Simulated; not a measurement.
# Ca: substituted relatives

Aim: put other elements on the sites of Ca (Ca → Sr; Ca → Ni), relax each crystal within the symmetry of the start, and see how size, gap and stability follow.

Program: an electronic-structure code. Level of theory: DFT PBE, scalar-relativistic, plane waves, PAW. These are calculated values, not measurements.

3 further runs of the same task are left out: 1 that didn't finish, 2 set aside as unsound or not needed.

**1. The structure to begin with**

The structure is hexagonal, space group P6_3/mmc (No. 194). Conventional cell: a = 3.902 Å, b = 3.902 Å, c = 12.809 Å, α = 90.00°, β = 90.00°, γ = 120.00°. Ca (site symmetry -3m) is surrounded by 12 Ca at 3.90 to 3.92 Å. Around Ca (site symmetry -6m2) lie 12 Ca at 3.90 to 3.92 Å.

As a file:

```cif
data_structure
_symmetry_space_group_name_H-M 'P6_3/mmc'
_symmetry_Int_Tables_number 194
_cell_length_a 3.9022
_cell_length_b 3.9022
_cell_length_c 12.8086
_cell_angle_alpha 90.000
_cell_angle_beta 90.000
_cell_angle_gamma 120.000
_cell_volume 168.91
loop_
_atom_site_label
_atom_site_type_symbol
_atom_site_symmetry_multiplicity
_atom_site_Wyckoff_symbol
_atom_site_fract_x
_atom_site_fract_y
_atom_site_fract_z
_atom_site_occupancy
Ca1 Ca 2 a 0.00000 0.00000 0.00000 1
Ca2 Ca 2 c 0.33333 0.66667 0.25000 1
```

It goes back to an entry of the Materials Project, which need not be the stable form.

It is the result of an earlier relaxation at this level (volume 42.23 Å³/atom; gap on the mesh: none (metal)).

**2. Ca → Sr: the starting cell**

The start of Sr: fractional positions of relaxed Ca, cell scaled by 1.075, a guess from tabulated radii.

**3. Probe: one point at the start (Sr)**

Contents of input.yaml:

```yaml
crystal:
  lattice:
    - [4.1946096348, 0.0, 0.0]
    - [-2.0973048174, 3.6326385027, 0.0]
    - [0.0, 0.0, 13.7683379885]
  atoms:
    - { symbol: Sr, position: [0.0, 0.0, 0.0] }
    - { symbol: Sr, position: [0.3333333333, 0.6666666667, 0.25] }
    - { symbol: Sr, position: [0.0, 0.0, 0.5] }
    - { symbol: Sr, position: [0.6666666667, 0.3333333333, 0.75] }
basis:
  ecutwfc: 420
kpoints:
  mp_grid: { grid: [6, 6, 2] }
hamiltonian:
  xc: pbe
scf:
  occupations: { method: gaussian, width: 0.1 }
output:
  forces: true
  stress: true
  eigenvalues: true
```

Launch:

```sh
> dft run input.yaml --threads 1 --pin off --max-ram 2560MiB --backend cpu --events-out ev --progress --plain --runs-dir out
```

Standard output, cut to the lines that bear on the results:

```text
Warning: RAYON_NUM_THREADS=1 ignored (pool sized by the plan → 1); use --threads N
[...]
Pseudopotentials: kind: paw
Pseudopotential: Sr, paw, valence charge 10, recommended cutoff 420 eV (normal), Sr.paw
Functional definition: PBE
[...]
Crystal: 4 atoms, lattice volume = 209.795 Å³
Basis set: ecut = 420 eV, 4073 PW (Γ), exchange–correlation on 60×60×192 points (8 copies of the dense FFT grid, shifted against one another)
Bands: 24, of which v1, the nominal top of the filled ones, is band 20 counted from 1 (19 counted from 0)
Symmetry: 24 space group operations
Space group: P63/mmc (ITA 194), of the structure as read, at distance tolerance 5.9e-5 Å
k-points: 14 of 72
[...]
SCF iter   1: F=—  HF=-14176.817858 eV  |F-HF|=—  |Δ(HF+E_count)|=         —  Δρ=1.15e-3  dr2=5.20e-3  ethr=1.77e-3  ⟨swp⟩=8.3  Hψ=1747  notcnv=0
[...]
SCF iter   6: F=-14176.818604 eV  HF=-14176.818604 eV  |F-HF|=3.97e-8  |Δ(HF+E_count)|=   1.86e-7  Δρ=5.39e-6  dr2=7.62e-8  ethr=2.50e-10  ⟨swp⟩=6.3  Hψ=2023  notcnv=0
[...]
SCF converged after 6 iterations
Free energy (F): -14176.818604 eV
[...]
E sigma→0 (E₀):  -14176.795934 eV
Entropy (-TS):   -0.045340 eV (-11.335 meV/atom)
Fermi energy:    5.423413 eV
[...]
--- Forces (eV/Å), atoms counted from 1 ---
  atom   1  Sr     0.00000000     0.00000000    -0.00000000
  atom   2  Sr    -0.00000000     0.00000000     0.00000000
  atom   3  Sr     0.00000000     0.00000000     0.00000000
  atom   4  Sr    -0.00000000    -0.00000000    -0.00000000
[...]
--- Stress (GPa, compression-positive) ---
        0.674947      -0.000000      -0.000000
       -0.000000       0.674947      -0.000000
       -0.000000      -0.000000       0.588381
  P = ⅓ Tr σ = 0.6461 GPa (6.461 kbar)
--- Band table (eV; the first three rows and the last of 14) ---
  k-point 0: bands = ["-31.0807", "-31.0742", "-31.0695", "-31.0630", "-13.1908", "-13.0811", "-13.0744", "-12.9925", "-12.9925", "-12.9787", "-12.9787", "-12.9756", "-12.9756", "-12.9617", "-12.9617", "-12.9608", "1.6878", "2.6603", "2.6620", "4.2467", "5.5058", "6.6705", "6.6933", "7.6756"]
[...]
```

Wall time 1.7 s (1 thread of Intel Xeon 6975P-C (Granite Rapids), shared host); peak memory 0.45 GiB.

From the probe: pressure 0.6 GPa, largest force 0.00 eV/Å, gap on this mesh none (metal). The gap decides the next run's mesh: 12×12×4 points.

**4. Relaxing cell and atoms (Sr)**

Changes to input.yaml since step 3:

```diff
@@ -13,3 +13,3 @@
 kpoints:
-  mp_grid: { grid: [6, 6, 2] }
+  mp_grid: { grid: [12, 12, 4] }
 hamiltonian:
@@ -22 +22,6 @@
   eigenvalues: true
+relax:
+  adjacent_minimum: "off"
+  f_tol: 0.01
+  max_steps: 60
+  cell: { stress_tol: 0.1 }
```

Launch:

```sh
> dft run input.yaml --threads 1 --pin off --max-ram 2560MiB --backend cpu --events-out ev --progress --plain --runs-dir out
```

Standard output, cut to the lines that bear on the results:

```text
Warning: RAYON_NUM_THREADS=1 ignored (pool sized by the plan → 1); use --threads N
[...]
[... 3 set-up lines as earlier in the session ...]
[...]
Crystal: 4 atoms, lattice volume = 209.795 Å³
Basis set: ecut = 420 eV, 4073 PW (Γ), exchange–correlation on 60×60×192 points (8 copies of the dense FFT grid, shifted against one another)
Bands: 24, of which v1, the nominal top of the filled ones, is band 20 counted from 1 (19 counted from 0)
[... 2 set-up lines as earlier in the session ...]
k-points: 57 of 576
[...]
SCF iter   1: F=—  HF=-14176.871128 eV  |F-HF|=—  |Δ(HF+E_count)|=         —  Δρ=1.53e-3  dr2=1.04e-2  ethr=1.77e-3  ⟨swp⟩=8.5  Hψ=7107  notcnv=0
[...]
        0.016456      -0.000000       0.000000
       -0.000000       0.016456       0.000000
        0.000000       0.000000       0.017406
  P = ⅓ Tr σ = 0.0168 GPa (0.168 kbar)
--- Band table (eV; the first three rows and the last of 57) ---
[... band rows left out ...]
[...]
--- Relaxed structure (3 steps of the walk, 3 accepted, 1 SCFs on fresh bases) ---
  F+E_penalty+E_count = -14176.88952821 eV   max|allowed force component| = 2.209e-16 eV/Å   (the final SCF, on the basis selected at the relaxed cell)
  cell:  # Å, volume = 219.7907 Å³
    - [4.262267652848853, 1.4502037010531493e-33, 3.081682864737942e-33]
    - [-2.1311338264244264, 3.6912320650957793, -1.5604650768341935e-33]
    - [8.925247123687544e-33, 1.115655890460943e-33, 13.970030043645188]
  atoms:
    - { symbol: Sr, position: [-1.013690912903367e-33, 5.820867072803282e-34, 6.156224476337593e-36] }
    - { symbol: Sr, position: [0.3333333333333333, 0.6666666666666667, 0.25] }
    - { symbol: Sr, position: [-1.1364465255637261e-33, 5.202330913264413e-34, 0.5] }
    - { symbol: Sr, position: [0.6666666666666667, 0.3333333333333333, 0.75] }
```

It took 29 s on 1 thread of Intel Xeon 6975P-C (Granite Rapids), shared host; peak memory 0.61 GiB.

Relaxation path:

| step | E - E(step 1) (eV/cell) | largest force component (eV/Å) | pressure (GPa) | volume (Å³) |
| --- | --- | --- | --- | --- |
| 1 | 0.0000 | 0.0000 | 0.60 | 209.80 |
| 2 | -0.0120 | 0.0000 | 0.35 | 213.86 |
| 3 | -0.0186 | 0.0000 | 0.02 | 219.79 |
| 4 | -0.0188 | 0.0000 | 0.02 | 219.79 |

Step 1 is the start. Step 4 repeats the geometry before it on a plane-wave basis chosen anew for that cell, so its energy need not be comparable with the rows above.

|  | before | after | change |
| --- | --- | --- | --- |
| a (Å) | 4.195 | 4.262 | +1.6 % |
| b (Å) | 4.195 | 4.262 | +1.6 % |
| c (Å) | 13.768 | 13.970 | +1.5 % |
| volume (Å³/atom) | 52.45 | 54.95 | +4.8 % |
| shortest distance (Å) | 4.195 | 4.262 | +1.6 % |
| space group (0.01 Å) | P6_3/mmc | P6_3/mmc | same |

Forces and stress were held to the start's 24 operations: a distortion of lower symmetry was not tested.

**5. Changed: basis.precision f64, occupations.method tetrahedron_uncorrected, eigensolver.kind davidson, width left out**

Contents of input.yaml:

```yaml
crystal:
  lattice:
    - [4.2622676528, 0.0, 0.0]
    - [-2.1311338264, 3.6912320651, 0.0]
    - [0.0, 0.0, 13.9700300436]
  atoms:
    - { symbol: Sr, position: [0.0, 0.0, 0.0] }
    - { symbol: Sr, position: [0.3333333333, 0.6666666667, 0.25] }
    - { symbol: Sr, position: [0.0, 0.0, 0.5] }
    - { symbol: Sr, position: [0.6666666667, 0.3333333333, 0.75] }
basis:
  ecutwfc: 420
  precision: f64
kpoints:
  mp_grid: { grid: [12, 12, 4] }
hamiltonian:
  xc: pbe
scf:
  occupations: { method: tetrahedron_uncorrected }
  eigensolver: { kind: davidson }
output:
  forces: true
  eigenvalues: true
  stress: true
```

Launch:

```sh
> dft run input.yaml --threads 1 --pin off --max-ram 2560MiB --backend cpu --events-out ev --progress --plain --runs-dir out
```

Standard output, cut to the lines that bear on the results:

```text
Warning: RAYON_NUM_THREADS=1 ignored (pool sized by the plan → 1); use --threads N
[...]
[... 3 set-up lines as earlier in the session ...]
[...]
davidson cushion auto → on  (no smearing: the cushion is to keep the highest requested band from converging to the state above it; pin scf.eigensolver.cushion to override)
Crystal: 4 atoms, lattice volume = 219.791 Å³
Basis set: ecut = 420 eV, 4277 PW (Γ), exchange–correlation on 60×60×192 points (8 copies of the dense FFT grid, shifted against one another)
Bands: 24, of which v1, the nominal top of the filled ones, is band 20 counted from 1 (19 counted from 0)
[... 1 set-up line as earlier in the session ...]
Space group: P63/mmc (ITA 194), of the structure as read, at distance tolerance 6.0e-5 Å
k-points: 57 of 576
[...]
SCF iter   1: F=—  HF=-14176.867811 eV  |F-HF|=—  |Δ(HF+E_count)|=         —  Δρ=1.40e-3  dr2=9.63e-3  ethr=1.77e-3  ⟨swp⟩=16.3  Hψ=7780  notcnv=12
[...]
SCF iter   7: F=-14176.868609 eV  HF=-14176.868609 eV  |F-HF|=2.10e-9  |Δ(HF+E_count)|=   1.46e-7  Δρ=2.27e-6  dr2=1.80e-8  ethr=2.19e-9  ⟨swp⟩=4.2  Hψ=4029  notcnv=0  defer=16
[...]
SCF converged after 7 iterations
Free energy (F): -14176.868609 eV
[...]
E sigma→0 (E₀):  -14176.868609 eV
Entropy (-TS):   -0.000126 eV (-0.032 meV/atom)
Fermi energy:    5.115344 eV
[...]
--- Forces (eV/Å), atoms counted from 1 ---
  atom   1  Sr     0.00000000     0.00000000    -0.00000000
  atom   2  Sr     0.00000000     0.00000000     0.00000000
  atom   3  Sr     0.00000000     0.00000000     0.00000000
  atom   4  Sr     0.00000000    -0.00000000     0.00000000
[...]
--- Stress (GPa, compression-positive) ---
        0.005206       0.000000       0.000000
        0.000000       0.005206       0.000000
        0.000000       0.000000      -0.107261
  P = ⅓ Tr σ = -0.0323 GPa (-0.323 kbar)
--- Band table (eV; the first three rows and the last of 57) ---
[... band rows left out ...]
[...]
```

It took 11 s on 1 thread of Intel Xeon 6975P-C (Granite Rapids), shared host; peak memory 0.56 GiB.

```
    run     ending        energy change  pressure (GPa)  gap (eV)  force (eV/Å)  cycles  time
 step 4  converged                    0             0.0      0.00          0.00       -  29 s
variant  converged  +2.1 meV/atom (σ→0)             0.0      0.00          0.00       7  11 s
```

Changing the arithmetic precision, smearing and solver moves the energy by +2.1 meV/atom (σ→0 values).

**6. Ca → Ni: the starting cell**

The start of Ni: fractional positions of relaxed Ca, cell scaled by 0.787, a guess from tabulated radii. Atoms that may carry a moment start with parallel spins.

**7. Quick check of gap, pressure and forces (Ni)**

Contents of input.yaml:

```yaml
crystal:
  lattice:
    - [3.0711598403, 0.0, 0.0]
    - [-1.5355799201, 2.6597024408, 0.0]
    - [0.0, 0.0, 10.0807394201]
  atoms:
    - { symbol: Ni, position: [0.0, 0.0, 0.0], spin: 2.0 }
    - { symbol: Ni, position: [0.3333333333, 0.6666666667, 0.25], spin: 2.0 }
    - { symbol: Ni, position: [0.0, 0.0, 0.5], spin: 2.0 }
    - { symbol: Ni, position: [0.6666666667, 0.3333333333, 0.75], spin: 2.0 }
basis:
  ecutwfc: 420
kpoints:
  mp_grid: { grid: [6, 6, 2] }
hamiltonian:
  xc: pbe
scf:
  occupations: { method: gaussian, width: 0.1 }
  lower_state_search: "off"
output:
  forces: true
  stress: true
  eigenvalues: true
  populations: true
magnetization:
  spin_polarized: true
```

Launch:

```sh
> dft run input.yaml --threads 1 --pin off --max-ram 2560MiB --backend cpu --events-out ev --progress --plain --runs-dir out
```

Standard output, cut to the lines that bear on the results:

```text
Warning: RAYON_NUM_THREADS=1 ignored (pool sized by the plan → 1); use --threads N
[...]
[... 1 set-up line as earlier in the session ...]
Pseudopotential: Ni, paw, valence charge 18, recommended cutoff 420 eV (normal), Ni.paw
[... 1 set-up line as earlier in the session ...]
[...]
Crystal: 4 atoms, lattice volume = 82.343 Å³
Basis set: ecut = 420 eV, 1605 PW (Γ), exchange–correlation on 48×48×144 points (8 copies of the dense FFT grid, shifted against one another)
Bands: 48, of which v1, the nominal top of the filled ones, is band 36 counted from 1 (35 counted from 0)
[... 1 set-up line as earlier in the session ...]
Space group: P63/mmc (ITA 194), of the structure as read, at distance tolerance 4.4e-5 Å
Magnetic group: BNS 194.263 (UNI 1493), of the structure as read, at distance tolerance 4.4e-5 Å
k-points: 14 of 72
[...]
Starting moments: Σ|m| = 8 μB on 4 of 4 sites
[...]
Free energy (F): -23352.915702 eV
[...]
E sigma→0 (E₀):  -23352.883325 eV
Entropy (-TS):   -0.064753 eV (-16.188 meV/atom)
Fermi energy:    7.543204 eV
[...]
--- Forces (eV/Å), atoms counted from 1 ---
  atom   1  Ni     0.00000000     0.00000000     0.00000000
  atom   2  Ni     0.00000000    -0.00000000     0.00000000
  atom   3  Ni     0.00000000     0.00000000     0.00000000
  atom   4  Ni    -0.00000000     0.00000000     0.00000000
[...]
--- Stress (GPa, compression-positive) ---
      -26.168466      -0.000000       0.000000
       -0.000000     -26.168466       0.000000
        0.000000       0.000000     -24.875425
  P = ⅓ Tr σ = -25.7375 GPa (-257.375 kbar)
--- Band table (eV; the first three rows and the last of 28) ---
[...]
--- Löwdin populations: 4 sites ---
  site symbol       q [e]    m [muB]
     0     Ni     17.8018     0.8225
     1     Ni     17.8133     0.7892
     2     Ni     17.8018     0.8225
     3     Ni     17.8133     0.7892
  spilling = 0.010691 (of n_electrons = 72.000000)
```

Run time: 5.5 s. Hardware: 1 thread of Intel Xeon 6975P-C (Granite Rapids), shared host; peak memory 0.45 GiB.

Per atom:

```
atom  moment in the atom's sphere (μB)  Löwdin electrons
 Ni1                              0.83             17.80
 Ni2                              0.80             17.81
 Ni3                              0.83             17.80
 Ni4                              0.80             17.81
```

The Löwdin counts miss 0.77 of the 72 electrons, which the atomic orbitals do not span, so they are no charges.

The probe gives pressure -25.7 GPa, largest force 0.00 eV/Å, gap on this mesh none (metal). With stress or forces this large, a rough relaxation on a coarse mesh goes ahead of the careful one.

[end of part 1 of 2]
